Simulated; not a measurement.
# SrMg: stress in a strained cell

Aim: deform SrMg (zz strain of +1 %) and compute stress, forces and field gradients with LAPW, PAW and all-electron datasets made for the crystal.

Method: DFT LDA, scalar-relativistic.

### 1 Starting point

The structure is cubic, space group Pm-3m (No. 221). Conventional cell: a = 3.900 Å, b = 3.900 Å, c = 3.900 Å, α = 90.00°, β = 90.00°, γ = 90.00°. Sr (site symmetry m-3m) is surrounded by 8 Mg at 3.38 Å. Around Mg (site symmetry m-3m) lie 8 Sr at 3.38 Å.

Coordinates:

```xyz
2
Lattice="3.9000 0.0000 0.0000 0.0000 3.9000 0.0000 0.0000 0.0000 3.9000" Properties=species:S:1:pos:R:3 pbc="T T T"
Sr    1.9500    1.9500    1.9500
Mg    0.0000    0.0000    0.0000
```

Atoms are numbered in the order of the input: Sr1, Mg2.

### 2 After the deformation

Space group Pm-3m before, P4/mmm after.

### 3 LAPW, all electrons

Input file input.yaml:

```yaml
crystal:
  lattice:
    - [3.9, 0.0, 0.0]
    - [0.0, 3.9, 0.0]
    - [0.0, 0.0, 3.939]
  atoms:
    - { symbol: Sr, position: [0.5, 0.5, 0.5] }
    - { symbol: Mg, position: [0.0, 0.0, 0.0] }
kpoints:
  mp_grid: { grid: [9, 9, 9] }
  band_path:
    path:
      - [0.0, 0.0, 0.0]
      - [0.0, 0.5, 0.0]
      - [0.5, 0.5, 0.0]
      - [0.0, 0.0, 0.0]
      - [0.0, 0.0, 0.5]
      - [0.0, 0.5, 0.5]
      - [0.5, 0.5, 0.5]
      - [0.0, 0.0, 0.5]
      - [0.0, 0.5, 0.0]
    npoints: 5
scf:
  occupations: { method: fermi_dirac, width: 0.05 }
hamiltonian:
  xc: lda
  pseudopotentials: { kind: all_electron, lapw: { basis_error: 0.0005 } }
output:
  forces: true
  stress: true
  eigenvalues: true
```

On the command line:

```bash
dft run input.yaml --threads 1 --pin off --max-ram 3072MiB --backend cpu --events-out ev --progress --plain --runs-dir out
```

Standard output, shortened:

```text
LAPW: plane waves up to 5.602 Å⁻¹, error target 5.0e-4 eV per atom; small_component_spin mean_spin; Mg in spheres of 1.586 Å, 10 of its electrons in bands, Dirac shells []; Sr in spheres of 1.803 Å, 20 of its electrons in bands, Dirac shells []
[...]
Pseudopotentials: kind: all_electron
Pseudopotential: Sr, LAPW, valence charge 20, Koelling and Harmon's equation, gaussian nucleus
Pseudopotential: Mg, LAPW, valence charge 10, Koelling and Harmon's equation, gaussian nucleus
Functional definition: SPW92
[...]
Crystal: 2 atoms, lattice volume = 59.912 Å³
Basis set: ecut = 119.56161919973324 eV, 179 PW (Γ), exchange–correlation at level 2
Bands: 19, of which v1, the nominal top of the filled ones, is band 15 counted from 1 (14 counted from 0)
Symmetry: 16 space group operations
Space group: P4/mmm (ITA 123), of the structure as read, at distance tolerance 3.9e-5 Å
k-points: 75 of 729
[...]
SCF iter   1: F=—  HF=-91848.688161 eV  |F-HF|=—  |Δ(HF+E_count)|=         —  Δρ=6.00e-3  dr2=2.37e-2  ethr=7.87e-5  ⟨swp⟩=3.2  Hψ=9572  notcnv=0
[...]
SCF iter   9: F=-91848.671476 eV  HF=-91848.671476 eV  |F-HF|=4.29e-9  |Δ(HF+E_count)|=   7.35e-8  Δρ=3.39e-6  dr2=1.65e-8  ethr=4.64e-10  ⟨swp⟩=2.1  Hψ=4315  notcnv=0
[...]
NSCF: frozen V_eff on 41 k-points
SCF converged after 9 iterations
Free energy (F): -91848.671476 eV
[...]
E sigma→0 (E₀):  -91848.665456 eV
Entropy (-TS):   -0.012039 eV (-6.019 meV/atom)
Fermi energy:    7.599750 eV
[...]
--- Forces (eV/Å), atoms counted from 1 ---
  atom   1  Sr    -0.00000000     0.00000000     0.00000000
  atom   2  Mg    -0.00000000     0.00000000     0.00000000
[...]
--- Stress (GPa, compression-positive) ---
        3.140952       0.000000       0.000000
        0.000000       3.140952       0.000000
        0.000000       0.000000       2.990928
  P = ⅓ Tr σ = 3.0909 GPa (30.909 kbar)
--- Band table (eV; the first three rows and the last of 75) ---
  k-point 0: bands = ["-114.9841", "-114.9833", "-114.9811", "-114.9807", "-114.9807", "-67.4838", "-34.9055", "-34.9050", "-34.9050", "-27.8927", "-9.8758", "-9.8669", "-9.8669", "2.3485", "8.2074", "8.2338", "11.8506", "12.0216", "12.0216"]
[...]
```

Run time: 5.8 s. Hardware: 1 thread of Intel Xeon 6975P-C (Granite Rapids), shared host; peak memory 0.34 GiB.

Result: pressure 3.09 GPa; no gap.

### 4 PAW with frozen cores

Input file input.yaml:

```yaml
crystal:
  lattice:
    - [3.9, 0.0, 0.0]
    - [0.0, 3.9, 0.0]
    - [0.0, 0.0, 3.939]
  atoms:
    - { symbol: Sr, position: [0.5, 0.5, 0.5] }
    - { symbol: Mg, position: [0.0, 0.0, 0.0] }
kpoints:
  mp_grid: { grid: [9, 9, 9] }
scf:
  occupations: { method: fermi_dirac, width: 0.05 }
hamiltonian:
  xc: lda
  pseudopotentials: { kind: paw }
output:
  forces: true
  stress: true
  eigenvalues: true
  efg: { contact_densities: true }
  write_density: true
  write_potential: true
  elf: true
  volumetric_format: npy
```

On the command line:

```bash
dft run input.yaml --threads 1 --pin off --max-ram 3072MiB --backend cpu --events-out ev --progress --plain --runs-dir out
```

Standard output, shortened:

```text
Sr: output.efg is read without spin–orbit coupling, which moves field gradients at and beside such atoms by some per cent and up to a factor of two; PAW files take it under magnetization.noncollinear and magnetization.spin_orbit
[...]
Pseudopotentials: kind: paw
Pseudopotential: Sr, paw, valence charge 10, recommended cutoff 420 eV (normal)
Pseudopotential: Mg, paw, valence charge 10, recommended cutoff 420 eV (normal)
[... 1 set-up line as earlier in the session ...]
[...]
Crystal: 2 atoms, lattice volume = 59.912 Å³
Basis set: ecut = 420 eV, 1189 PW (Γ)
Bands: 14, of which v1, the nominal top of the filled ones, is band 10 counted from 1 (9 counted from 0)
[... 2 set-up lines as earlier in the session ...]
k-points: 75 of 729
[...]
--- Forces (eV/Å), atoms counted from 1 ---
  atom   1  Sr     0.00000000    -0.00000000     0.00000000
  atom   2  Mg     0.00000000    -0.00000000     0.00000000
[...]
--- Stress (GPa, compression-positive) ---
        3.134089       0.000000       0.000000
        0.000000       3.134089       0.000000
        0.000000       0.000000       2.983822
  P = ⅓ Tr σ = 3.0840 GPa (30.840 kbar)
--- PAW observables at the nuclei: V_zz in 10²¹ V/m², potentials from the cell's mean, atoms counted from 1 ---
  atom   1  Sr V_zz =    -0.231987   η = 0.0000   by run symmetry: allowed
            electrostatic potential = -5506.908635 V   contact ρ = 399284.120340 e/Å³
  atom   2  Mg V_zz =    +0.003540   η = 0.0000   by run symmetry: allowed
            electrostatic potential = -1100.614097 V   contact ρ = 7720.951256 e/Å³
--- Band table (eV; the first three rows and the last of 75) ---
  k-point 0: bands = ["-68.2166", "-35.6456", "-35.6452", "-35.6452", "-28.6222", "-10.6037", "-10.5948", "-10.5948", "1.6222", "7.4812", "7.5076", "11.1229", "11.2939", "11.2939"]
[...]
```

Wall time 2.8 s (1 thread of Intel Xeon 6975P-C (Granite Rapids), shared host); peak memory 0.41 GiB.

Read from it: pressure 3.08 GPa; no gap; Vzz Sr1 -0.23 (η = 0.00), Mg2 0 (by symmetry or below 0.004) (10²¹ V/m²).

Density in a lattice plane of the grid's cell (edges 3.90 and 3.94 Å, at 0.000 of the third edge), which holds Mg.

Ten even steps from '0' (0.05 e/Å³) to '9' (31.36 e/Å³):
```
753100000000000000000135
321000000000000000000012
000000000000000000000000
000000000000000000000000
000000000000000000000000
000000000000000000000000
000000000000000000000000
000000000000000000000000
000000000000000000000000
000000000000000000000000
000000000000000000000000
000000000000000000000000
000000000000000000000000
000000000000000000000000
000000000000000000000000
000000000000000000000000
000000000000000000000000
321000000000000000000012
753100000000000000000135
974100000000000000000147
```
Columns run along the first of these edges and rows up along the second, over one cell in 24 and 20 even steps from the bottom left corner. Atoms in the plane (fractional): Mg at (0.00, 0.00).

ELF in the same plane.

Ten even steps from '0' (0.06) to '9' (0.72):
```
235430037999999973003453
555310047999999974001355
442100267888888876200124
000002577777777777520000
000135777665556677753100
345677766543334566777654
888887754322122345778888
999987643211011234678999
999987542100000124578999
999886532100000123568899
999987542100000124578999
999987643211011234678999
888887754322122345778888
345677766543334566777654
000135777665556677753100
000002577777777777520000
442100267888888876200124
555310047999999974001355
235430037999999973003453
124530026999999962003542
```
Columns run along the first of these edges and rows up along the second, over one cell in 24 and 20 even steps from the bottom left corner. Atoms in the plane (fractional): Mg at (0.00, 0.00).

Both are smooth fields of the valence electrons: close to the nuclei they are not physical.

Maxima of ELF outside the ion cores: 0.72 between the atoms, 1.8 Å from Mg.

### 5 Datasets made for this crystal

Edit input.yaml of step 4 so:

```diff
@@ -14,3 +14,3 @@
   xc: lda
-  pseudopotentials: { kind: paw }
+  pseudopotentials: { kind: all_electron, datasets: crystal }
 output:
@@ -20,5 +20 @@
   efg: { contact_densities: true }
-  write_density: true
-  write_potential: true
-  elf: true
-  volumetric_format: npy
```

On the command line:

```bash
dft run input.yaml --threads 1 --pin off --max-ram 3072MiB --backend cpu --events-out ev --progress --plain --runs-dir out
```

Standard output, shortened:

```text
[...]
band count auto-derived: 13 (N_el = 12.0; filled up to band 6; 10 by the electrons, moments and atoms)
Sr: output.efg is read without spin–orbit coupling, which moves field gradients at and beside such atoms by some per cent and up to a factor of two; PAW files take it under magnetization.noncollinear and magnetization.spin_orbit
[...]
[... 1 set-up line as earlier in the session ...]
Pseudopotential: Sr, paw, valence charge 10, recommended cutoff 220 eV (normal), Koelling and Harmon's equation, gaussian nucleus
Pseudopotential: Mg, paw, valence charge 2, recommended cutoff 220 eV (normal), Koelling and Harmon's equation, gaussian nucleus
[... 1 set-up line as earlier in the session ...]
[...]
Crystal: 2 atoms, lattice volume = 59.912 Å³
Basis set: ecut = 220 eV, 461 PW (Γ)
Bands: 13, of which v1, the nominal top of the filled ones, is band 6 counted from 1 (5 counted from 0)
[... 1 set-up line as earlier in the session ...]
[...]
--- Forces (eV/Å), atoms counted from 1 ---
  atom   1  Sr     0.00000000    -0.00000000     0.00000000
  atom   2  Mg    -0.00000000     0.00000000     0.00000000
[...]
--- Stress (GPa, compression-positive) ---
        3.138810       0.000000       0.000000
        0.000000       3.138810       0.000000
        0.000000       0.000000       2.988851
  P = ⅓ Tr σ = 3.0888 GPa (30.888 kbar)
--- PAW observables at the nuclei: V_zz in 10²¹ V/m², potentials from the cell's mean, atoms counted from 1 ---
  atom   1  Sr V_zz =    -0.231965   η = 0.0000   by run symmetry: allowed
            electrostatic potential = -5502.780064 V   contact ρ = 399346.788156 e/Å³
  atom   2  Mg V_zz =    +0.003432   η = 0.0000   by run symmetry: allowed
            electrostatic potential = -1098.651495 V   contact ρ = 7725.248318 e/Å³
--- Band table (eV; the first three rows and the last of 75) ---
  k-point 0: bands = ["-27.8928", "-9.8759", "-9.8670", "-9.8670", "2.3485", "8.2074", "8.2337", "11.8506", "12.0216", "12.0216", "12.6202"]
[...]
```

Run time: 3.2 s. Hardware: 1 thread of Intel Xeon 6975P-C (Granite Rapids), shared host; peak memory 0.42 GiB.

This run gives: pressure 3.09 GPa; no gap; Vzz Sr1 -0.23 (η = 0.00), Mg2 0 (by symmetry or below 0.004) (10²¹ V/m²).

### 6 Side by side

Stress (GPa, compression positive):

```
          method    xx    yy    zz    yz    xz    xy
            LAPW  3.14  3.14  2.99  0.00  0.00  0.00
             PAW  3.13  3.13  2.98  0.00  0.00  0.00
crystal datasets  3.14  3.14  2.99  0.00  0.00  0.00
```

| method | pressure (GPa) | Vzz Sr1 (10²¹ V/m²) | SCF cycles, all passes |
| --- | --- | --- | --- |
| LAPW | 3.09 | – | 9 |
| PAW | 3.08 | -0.23 | 6 |
| crystal datasets | 3.09 | -0.23 | 6 |

### 7 Outcome

```
                                 quantity                                           value
                                 pressure  LAPW 3.09, PAW 3.08, crystal datasets 3.09 GPa
largest shear or deviatoric stress (LAPW)                                        0.10 GPa
```

**Reading.** The largest part of the stress beyond the pressure is 0.10 GPa in size, in the zz component; the atoms are carried along and not relaxed. No run of the undeformed cell stands beside it, so the pressure holds what the given cell had before the change. PAW: stress within 0.01 GPa of LAPW. Crystal datasets: stress within 0.01 GPa of LAPW.
